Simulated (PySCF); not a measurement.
# C₈H₁₈O: geometry, NMR shifts, electronic excitations and core binding energies

Wanted: the NMR shifts, electronic excitations and core binding energies of C₈H₁₈O (`CC(C)(C)OC(C)(C)C`), by calculation.

The runs use PySCF 2.14.0, with density-fitted response routines of our own; the level of theory stands in each step. All values are computed, except where a source is named. Atoms count from 0, in the outputs and in this text.

## (1) Starting geometry

27 atoms, charge 0, multiplicity 1; geometry from: GFN2-xTB.

Bonds of the start (Å): C0–C1 1.53, C1–C2 1.54, C1–C3 1.54, C1–O4 1.43, O4–C5 1.43, C5–C6 1.53, C5–C7 1.54, C5–C8 1.54, C0–H9 1.09, C0–H10 1.09, C0–H11 1.09, C2–H12 1.09, C2–H13 1.09, C2–H14 1.09, C3–H15 1.09, C3–H16 1.09, C3–H17 1.09, C6–H18 1.09, C6–H19 1.09, C6–H20 1.09, C7–H21 1.09, C7–H22 1.09, C7–H23 1.09, C8–H24 1.09, C8–H25 1.09, C8–H26 1.09.

## (2) Optimising the geometry at PBE0-D3(BJ)/def2-SVP

The job: settings as JSON, then the geometry in Å.

```
{"job": {"xc": "PBE0", "basis": "def2-SVP", "d3": "d3bj", "grid": 1, "kind": "geom"}, "charge": 0, "multiplicity": 1}
C      1.330455     0.813166    -1.277958
C      1.279831    -0.054443    -0.016391
C      1.670751     0.785516     1.211622
C      2.297017    -1.197350    -0.164668
O      0.056932    -0.758728     0.186288
C     -1.260134    -0.222388     0.085324
C     -1.477160     1.112197     0.805320
C     -1.724393    -0.109106    -1.376604
C     -2.108368    -1.299293     0.780600
H      0.673515     1.675140    -1.200349
H      1.053020     0.229795    -2.151880
H      2.346312     1.176975    -1.414331
H      1.492057     0.211917     2.117993
H      2.728412     1.032666     1.160213
H      1.108389     1.712381     1.266215
H      3.300254    -0.805129    -0.304961
H      2.032366    -1.816093    -1.017823
H      2.275187    -1.817991     0.726659
H     -2.538571     1.349258     0.794796
H     -1.149648     1.044376     1.839392
H     -0.947952     1.924766     0.315046
H     -1.296769     0.755774    -1.873792
H     -2.807226    -0.016957    -1.407348
H     -1.436476    -1.005469    -1.920327
H     -3.161189    -1.033182     0.760255
H     -1.787748    -1.410301     1.812863
H     -1.968758    -2.251074     0.276007
```

**Question.** This job is followed by: GIAO PBE0/pcSseg-1 NMR shielding, non-relativistic, gas phase; TDDFT B3LYP/def2-SVPD, vertical, gas phase, core orbitals frozen in the response; GIAO wB97X-D/pcSseg-1 NMR shielding, non-relativistic, gas phase; delta-SCF UKS SCAN, pcX-2 on the ionised atom, pcseg-1 elsewhere, spin-free X2C. Predict these results of the whole session: point group; rotational constants (main isotopes); ¹³C shifts against TMS (PBE0/pcSseg-1, means over atoms taken as alike); ¹H shifts against TMS (PBE0/pcSseg-1, means over atoms taken as alike); ¹⁷O shifts against H2O (PBE0/pcSseg-1); lowest singlet (B3LYP/def2-SVPD); brightest single state of those computed; lowest triplet; vertical ionisation energy (ΔSCF); C1s binding energies, SCAN/pcX-2; O1s binding energies, SCAN/pcX-2; range of the shift of O4.

**Answer**, as computed:

```
                                                               quantity                                 value
                                                            point group                                    C1
                                   rotational constants (main isotopes)                  2.32, 1.11, 1.10 GHz
¹³C shifts against TMS (PBE0/pcSseg-1, means over atoms taken as alike)                        72.2, 33.0 ppm
 ¹H shifts against TMS (PBE0/pcSseg-1, means over atoms taken as alike)                              1.22 ppm
                                 ¹⁷O shifts against H2O (PBE0/pcSseg-1)                             118.7 ppm
                               measured, and computed on the same scale  C1 δ 76.3, 72.2; C0 δ 33.8, 33.0 ppm
                                       lowest singlet (B3LYP/def2-SVPD)           6.42 eV (193 nm), f = 0.030
                               brightest single state of those computed           state 8, 7.92 eV, f = 0.062
                                                         lowest triplet                               6.38 eV
                                      vertical ionisation energy (ΔSCF)                               8.96 eV
                                       C1s binding energies, SCAN/pcX-2               C1 291.75, C0 290.30 eV
                                       O1s binding energies, SCAN/pcX-2                          O4 537.22 eV
                                               range of the shift of O4                    112.6 to 118.7 ppm
```

**Reading.** Over 6 steps the energy fell by 0.067 eV; of the close pairs, C8–H24 changed most, 1.086 to 1.100 Å. The most deshielded carbon is C1, C5 (mean) (fully substituted sp3 carbon bonded to O), at 72.2 ppm: pulled downfield by the heteroatom. At PBE0/pcSseg-1: The widest tensor belongs to C1, C5: span 69 ppm, with a paramagnetic part of -125 ppm. Against the measured ¹³C shifts the unscaled results are off by 2.4 ppm on average (signed mean -2.4, 2 signals). Vibration, temperature and solvent are missing from the calculation, and it holds one conformer, so part of the miss against the measured shifts is not the functional's. The first singlet state (HOMO→LUMO 0.99) lies at 6.42 eV and is weak; of the 10 states computed, the strongest absorption comes from state 8 at 7.92 eV. The lowest triplet lies 0.04 eV below the lowest singlet (triplets in Tamm-Dancoff, singlets in full TDDFT). ΔSCF puts the ionisation energy at 8.96 eV, 2.04 eV above −ε(HOMO). The C1s levels kept as sound span 1.45 eV, from C0 (methyl carbon) up to C1 (fully substituted sp3 carbon bonded to O). Across the 2 runs the shift of O4 moves most, between 112.6 (wB97X-D/pcSseg-1) and 118.7 ppm (PBE0/pcSseg-1).

**Sources of the measured values.**

From Pretsch, Buehlmann, Badertscher, Structure Determination of Organic Compounds, 4th ed. (2009), for a solution: ¹³C shift of C1, C5 against TMS 76.3 ppm; ¹³C shift of C0, C2, C3, C6, C7, C8 against TMS 33.8 ppm.

Time and hardware: 5 timed runs behind this (inputs of 27 atoms) took 45 s to 4.2 min of wall time each (median 57 s), on one thread (processor not recorded). For example: PBE0/pcSseg-1 NMR shielding, 45 s; wB97X-D/pcSseg-1 NMR shielding, 54 s; PBE0-D3(BJ)/def2-SVP geometry optimisation, 2.5 min; TDDFT B3LYP/def2-SVPD, 4.2 min. Each time covers all that its run computed.
